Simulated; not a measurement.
# C with one C vacancy: an atom moving towards a vacancy

A grid of calculations on C with one C vacancy (15 atoms in the cell), to see where the energy is lowest and how it rises around there.

A COD entry behind a cell of this session may itself be a prediction, so a difference from it is no test against experiment.

Computed with an electronic-structure code (DFT PBE, scalar-relativistic, plane waves, PAW, unless a step's input says otherwise).

17 further runs of the same task are left out: 17 set aside as unsound or not needed.

## 1. The system as given

It takes space group P1 (No. 1, triclinic). Conventional cell: a = 4.877 Å, b = 4.877 Å, c = 5.023 Å, α = 104.92°, β = 104.92°, γ = 118.00°. Around C (site symmetry 1) lie 4 C at 1.54 to 1.57 Å. C (site symmetry 1) is surrounded by 4 C at 1.49 to 1.57 Å. Around C (site symmetry 1) lie 4 C at 1.51 to 1.54 Å. C (site symmetry 1) has 3 C at 1.54 Å as nearest neighbours. Only part of the 15 independent sites is listed.

Structure file:

```
CELL_PARAMETERS angstrom
-1.25579 -2.17509 -4.18032
-1.25579 -2.17509 4.18032
-2.51158 4.35019 0.00000
ATOMIC_POSITIONS crystal
C 0.30197 0.36470 0.66667
C 0.80197 0.86470 0.16667
C 0.80197 0.86470 0.66667
C 0.88530 0.44803 0.83333
C 0.88530 0.44803 0.33333
C 0.38530 0.94803 0.83333
C 0.38530 0.94803 0.33333
C 0.11470 0.55197 0.16667
C 0.11470 0.55197 0.66667
C 0.61470 0.05197 0.16667
C 0.61470 0.05197 0.66667
C 0.69803 0.63530 0.83333
C 0.74754 0.66913 0.35417
C 0.19803 0.13530 0.83333
C 0.19803 0.13530 0.33333
```

## 2. C vacancy, atom 13 moved a little way towards it, host rigid

The input, input.yaml:

```yaml
crystal:
  lattice:
    - [-1.2557909805, -2.1750937819, -4.180323699]
    - [-1.2557909805, -2.1750937819, 4.180323699]
    - [-2.5115819609, 4.3501875638, 0.0]
  atoms:
    - { symbol: C, position: [0.3019679266, 0.36469874, 0.6666666667] }
    - { symbol: C, position: [0.8019679266, 0.86469874, 0.1666666667] }
    - { symbol: C, position: [0.8019679266, 0.86469874, 0.6666666667] }
    - { symbol: C, position: [0.88530126, 0.4480320734, 0.8333333333] }
    - { symbol: C, position: [0.88530126, 0.4480320734, 0.3333333333] }
    - { symbol: C, position: [0.38530126, 0.9480320734, 0.8333333333] }
    - { symbol: C, position: [0.38530126, 0.9480320734, 0.3333333333] }
    - { symbol: C, position: [0.11469874, 0.5519679266, 0.1666666667] }
    - { symbol: C, position: [0.11469874, 0.5519679266, 0.6666666667] }
    - { symbol: C, position: [0.61469874, 0.0519679266, 0.1666666667] }
    - { symbol: C, position: [0.61469874, 0.0519679266, 0.6666666667] }
    - { symbol: C, position: [0.6980320734, 0.63530126, 0.8333333333] }
    - { symbol: C, position: [0.5809533704, 0.5444427945, 0.2641964319] }
    - { symbol: C, position: [0.1980320734, 0.13530126, 0.8333333333] }
    - { symbol: C, position: [0.1980320734, 0.13530126, 0.3333333333] }
basis:
  ecutwfc: 420
kpoints:
  mp_grid: { grid: [6, 6, 6] }
hamiltonian:
  xc: pbe
  pseudopotentials: { kind: paw, paw: { folder: soft_1 } }
scf:
  occupations: { method: gaussian, width: 0.05 }
output:
  forces: true
  stress: true
  eigenvalues: true
  write_density: true
  write_potential: true
  elf: true
  volumetric_format: npy
```

Launch:

```sh
$ dft run input.yaml --threads 4 --pin off --max-ram 8192MiB --backend cpu --events-out ev --progress --plain --runs-dir out
```

The program printed:

```text
[... 31 lines left out ...]
SCF 1 converged in 9 iterations: F = -3753.219816 eV  dr2 = 6.10e-8
SCF converged after 9 iterations
Free energy (F): -3753.219816 eV
Harris-Foulkes:  -3753.219816 eV  (|F-HF|=2.06e-8)
Internal energy: -3753.218040 eV  (E = F + TS)
E sigma→0 (E₀):  -3753.218928 eV
Entropy (-TS):   -0.001775 eV (-0.118 meV/atom)
Fermi energy:    12.520297 eV
--- Per-component energies (eV) ---
  E_band       = 214.639597
  E_kinetic    = 1311.693838
  E_local      = -897.669473  (includes V_loc(G=0)·N_el)
  E_nonlocal   = 347.086901
  E_hartree    = 218.160444
  E_xc         = -706.335864
  E_vxc        = -871.583509  (∫ρ·V_xc dr)
  E_paw        = -1495.950430  (= ΣΔE_a)
  E_vpaw       = -111.208392  (= ΣTr[D̂ρ^β])
  E_aug_tail   = 0.000291  (compensation charges beyond the density's cutoff)
  E_ewald      = -2530.203747
  E_smearing   = -0.001775  (= −TS)
  E_closure    = 0.000000  (closes the sum)
  Σ components = -3753.219816   (vs F -3753.219816, Δ=0.00e0)
--- Forces (eV/Å), atoms counted from 1 ---
  atom   1  C     -0.32260573    -0.47538251     0.29533890
  atom   2  C      1.85087992    -0.67955420     1.31595415
  atom   3  C     -0.32034696     1.51255531     1.15398949
  atom   4  C     -0.25947737     0.07134934    -1.20707644
  atom   5  C      2.16964374    -0.00668655    -1.20377869
  atom   6  C     -0.08167583     0.15881219     0.38498228
  atom   7  C      0.34487227    -0.20187268    -0.05412606
  atom   8  C     -0.99084864     0.34567300     3.77737741
  atom   9  C      0.16718622     0.10941259     0.88946004
  atom  10  C     -0.11288072    -0.10284698    -1.01729776
  atom  11  C     -0.08732830    -0.14223718    -0.03593440
  atom  12  C     -0.04379688    -0.45245970     0.40616996
  atom  13  C     -4.66044491    -1.85773134    -0.99504633
  atom  14  C      2.48420669    -2.21241759    -2.02488990
  atom  15  C     -0.13728980     3.93333903    -1.68506781
  max |Σ_I F_I| component: 9.37e-5 eV/Å
--- Stress (GPa, compression-positive) ---
      -22.469758     -11.609141     -10.887777
      -11.609141      -6.874074      -4.833728
      -10.887777      -4.833726      -0.957924
  P = ⅓ Tr σ = -10.1006 GPa (-101.006 kbar)
--- Band table (eV; the first three rows and the last of 112) ---
  k-point 0: bands = ["-8.7043", "-3.7104", "-3.1423", "-2.4457", "-2.3394", "-2.2314", "-1.3094", "-1.0566", "-0.4140", "-0.2680", "-0.1900", "0.3331", "1.2656", "2.5401", "3.9290", "4.6943", "6.4921", "7.0331", "7.3966", "7.4613", "7.6797", "7.8773", "8.3448", "8.9856", "9.4016", "9.5136", "10.1822", "10.8678", "11.2481", "14.3566", "14.9993", "15.4776", "16.6993", "16.9854", "17.8089", "18.0241", "18.1587", "18.4011", "18.5766", "18.6536", "19.1293", "19.2448", "19.8005", "20.1998", "20.5556"]
  k-point 1: bands = ["-8.5398", "-4.6437", "-3.1470", "-2.6694", "-2.5685", "-1.9930", "-1.3868", "-0.6060", "-0.0191", "0.1308", "0.3103", "0.6513", "1.0536", "2.6486", "3.8075", "5.2977", "6.5609", "6.7386", "6.7979", "7.3751", "7.5994", "7.7669", "8.0798", "8.8079", "9.1826", "9.4019", "10.0730", "10.3134", "11.0153", "14.0309", "14.4849", "15.0078", "16.9516", "17.4445", "18.0022", "18.3701", "18.5074", "18.7202", "19.0906", "19.2125", "19.5635", "19.6457", "20.0936", "20.5829", "20.8184"]
  k-point 2: bands = ["-8.0603", "-5.9721", "-2.9999", "-2.9366", "-2.7948", "-2.2505", "-1.6118", "-0.2381", "0.0205", "1.0758", "1.2047", "1.4878", "1.9898", "2.8474", "4.1598", "5.3931", "5.4557", "5.9728", "6.4833", "7.0625", "7.1757", "7.6610", "8.1493", "8.3632", "8.8786", "9.0986", "9.5589", "10.2250", "10.7124", "12.4311", "14.0425", "14.7199", "17.1349", "17.6948", "18.3361", "19.0649", "19.2715", "19.4270", "19.5813", "19.8704", "20.1281", "21.0331", "21.1973", "21.6262", "21.7706"]
  k-point 111: bands = ["-6.0516", "-5.7931", "-5.7144", "-4.9865", "-4.1264", "-3.3863", "0.3143", "0.4717", "0.9875", "1.9418", "3.2216", "3.4582", "3.8526", "4.1569", "5.1458", "5.2206", "5.4021", "5.7423", "5.8904", "6.8002", "6.8579", "7.0375", "7.2593", "7.6734", "8.3784", "8.4786", "8.6425", "8.9069", "9.0071", "10.7446", "11.2062", "13.9559", "17.1761", "17.2473", "18.2988", "18.5184", "18.9321", "19.0963", "20.9240", "21.1919", "22.0554", "22.1603", "22.2856", "22.3831", "22.8484"]
```

It took 8.5 s on 4 threads of Intel Xeon 6975P-C (Granite Rapids), shared host; peak memory 0.68 GiB.

Density in a lattice plane of the grid's cell (edges 4.88 and 4.88 Å, at 0.667 of the third edge), which holds C.

Values in e/Å³, 12 rows by 12 columns:
```
0.79 0.42 0.37 0.50 0.72 0.96 1.12 1.15 1.34 1.76 1.65 1.59
0.34 0.24 0.42 0.71 0.74 0.54 0.42 0.55 1.16 1.62 1.61 0.94
0.17 0.34 0.79 0.95 0.54 0.23 0.19 0.42 1.12 1.57 0.96 0.32
0.32 0.93 1.54 1.12 0.43 0.19 0.23 0.54 0.95 0.81 0.35 0.17
0.94 1.60 1.66 1.16 0.55 0.43 0.54 0.73 0.72 0.43 0.25 0.35
1.57 1.65 1.74 1.34 1.14 1.10 0.94 0.70 0.49 0.37 0.43 0.80
1.12 1.15 1.34 1.72 1.63 1.53 0.79 0.42 0.36 0.49 0.72 0.95
0.42 0.55 1.15 1.67 1.60 0.95 0.35 0.24 0.42 0.71 0.74 0.54
0.18 0.41 1.10 1.56 0.96 0.34 0.18 0.35 0.79 0.95 0.54 0.23
0.22 0.52 0.94 0.81 0.36 0.18 0.33 0.94 1.55 1.11 0.42 0.18
0.53 0.72 0.70 0.43 0.26 0.36 0.95 1.59 1.64 1.15 0.54 0.41
0.96 0.70 0.49 0.38 0.44 0.82 1.58 1.69 1.77 1.33 1.14 1.12
```
Columns run along the first of these edges and rows up along the second, over one cell in 12 and 12 even steps from the bottom left corner. Atoms in the plane (fractional): C at (0.30, 0.36), C at (0.80, 0.86), C at (0.11, 0.55), C at (0.61, 0.05).

ELF in the same plane.

Ten even steps from ' ' (0.04) to '@' (0.93):
```
%%##++==========++##%%%%##++++##@@@@@@**--++%%@@
##++------====++++##%%####**##%%@@%%++..  ==##%%
==::..::--==++++++****++==++**####++..  ..==##**
..    ::==**##**++==--::..::==++**==----==**++--
    ::++##%%%%##++::..    ..--**########**++::  
  ::==**%%%%%%**==..      ..==##%%%%%%##++::    
--==++++++****++--..    ..--++##%%%%##==::    ..
++==::  ..==****==--::--==++++****++==::..  ..--
**--    ::**%%%%**++++******++++====--::..::==**
##--..::**@@@@%%****##%%%%##++======------++##%%
##++++##@@@@@@**--==##%%%%**++==========++##%%%%
##**##%%@@%%++..  --**##**==--::--======**##%%%%
====**####++..  ..--**++--....::--==++++******++
..::==****==--::--++==::..  ..::++**##**++==--::
  ..--**######**++==::      ::++##%%%%##++::..  
  ..==**%%%%%%##==::      ::++##%%%%%%**==..    
..::++**####**==::    ..::==++++++****++--..    
--==++++**++==::..  ..--++==::..::==****==--::--
****++======--::::::==****--    ::**%%%%**++++**
%%##++========----++##%%##--..::##@@@@%%##**##%%
```
Columns run along the first of these edges and rows up along the second, over one cell in 24 and 20 even steps from the bottom left corner. Atoms in the plane (fractional): C at (0.30, 0.36), C at (0.80, 0.86), C at (0.11, 0.55), C at (0.61, 0.05).

Both are smooth fields of the valence electrons: close to the nuclei they are not physical.

The highest ELF values outside the cores: 0.95 on the C–C line, 0.7 Å from C; 0.79 in the shell around C, 0.7 Å from C.

## 3. Setting up the map

Atoms count from 1 in the order of the input.

An atom moved over a plane that holds its own site and a neighbouring vacancy.

- path of C13 from its site (0) to the vacancy (1), 1.542 Å: 11 values from −0.125 to 1.125
- shift of C13 across the path, along a normal: 9 values from −0.500 to 0.500 Å

Nothing else is relaxed (all other atoms held at the sites of the perfect crystal). Points are written as (first, second).

Of the runs on the grid, 8 are shown in the steps below; the others differ only in the two coordinates.

## 4. Grid point (−0.125, 0.000 Å)

input.yaml: that of step 2 with these lines changed.

```diff
@@ -18,3 +18,3 @@
     - { symbol: C, position: [0.6980320734, 0.63530126, 0.8333333333] }
-    - { symbol: C, position: [0.5809533704, 0.5444427945, 0.2641964319] }
+    - { symbol: C, position: [0.7475400917, 0.6691265749, 0.3541666667] }
     - { symbol: C, position: [0.1980320734, 0.13530126, 0.8333333333] }
@@ -34,5 +34 @@
   eigenvalues: true
-  write_density: true
-  write_potential: true
-  elf: true
-  volumetric_format: npy
```

Launch:

```sh
$ dft run input.yaml --threads 4 --pin off --max-ram 8192MiB --backend cpu --events-out ev --progress --plain --runs-dir out
```

The program printed (excerpt; [...] marks lines left out):

```text
Warning: RAYON_NUM_THREADS=4 ignored (pool sized by the plan → 4); use --threads N
[...]
Pseudopotentials: kind: paw
Pseudopotential: C, paw, valence charge 4, recommended cutoff 420 eV (normal), <dir>
Functional definition: PBE
[...]
Crystal: 15 atoms, lattice volume = 91.347 Å³
Basis set: ecut = 420 eV, 1787 PW (Γ), exchange–correlation on 72×72×72 points (8 copies of the dense FFT grid, shifted against one another)
[...]
  atom   5  C     -0.41808139    -0.71531294    -0.63201576
  atom   6  C     -0.28429697     0.16201888     0.60308031
  atom   7  C      0.50452659    -0.16866391    -0.44789552
  atom   8  C      0.02632795    -0.09475109     2.15673377
[...]
--- Stress (GPa, compression-positive) ---
       -2.266442       2.391173       2.587294
        2.391172      -4.840398       1.603837
        2.587295       1.603838      -2.911958
  P = ⅓ Tr σ = -3.3396 GPa (-33.396 kbar)
--- Band table (eV; the first three rows and the last of 112) ---
[...]
```

It took 6.6 s on 4 threads of Intel Xeon 6975P-C (Granite Rapids), shared host; peak memory 0.67 GiB.

## 5. Grid point (−0.125, −0.375 Å)

input.yaml: that of step 4 with these lines changed.

```diff
@@ -18,3 +18,3 @@
     - { symbol: C, position: [0.6980320734, 0.63530126, 0.8333333333] }
-    - { symbol: C, position: [0.7475400917, 0.6691265749, 0.3541666667] }
+    - { symbol: C, position: [0.7410130626, 0.7054179855, 0.4259300471] }
     - { symbol: C, position: [0.1980320734, 0.13530126, 0.8333333333] }
```

Launch:

```sh
$ dft run input.yaml --threads 4 --pin off --max-ram 8192MiB --backend cpu --events-out ev --progress --plain --runs-dir out
```

The program printed (excerpt; [...] marks lines left out):

```text
[...]
SCF converged after 8 iterations
Free energy (F): -3751.249266 eV
[...]
E sigma→0 (E₀):  -3751.248197 eV
Entropy (-TS):   -0.002137 eV (-0.142 meV/atom)
Fermi energy:    12.862181 eV
[...]
--- Forces (eV/Å), atoms counted from 1 ---
  atom   1  C     -0.31893373    -0.32011988     0.59583286
  atom   2  C     -1.73814383     0.59888019     1.57657211
  atom   3  C    -19.12184741    13.39627532    10.15757716
[...]
  atom   5  C     -1.43495019     0.55178444     0.10507104
  atom   6  C     -0.17826728     0.13394530     0.50349490
  atom   7  C      0.56149878    -0.18110005    -0.36750733
  atom   8  C     -0.35235191     0.47282959     3.08985676
[...]
--- Stress (GPa, compression-positive) ---
       29.082565     -15.448501     -11.035189
      -15.448499       1.579159       6.286545
      -11.035185       6.286547       4.126945
  P = ⅓ Tr σ = 11.5962 GPa (115.962 kbar)
--- Band table (eV; the first three rows and the last of 112) ---
[...]
```

Wall time 5.5 s (4 threads of Intel Xeon 6975P-C (Granite Rapids), shared host); peak memory 0.67 GiB.

[end of part 1 of 3]
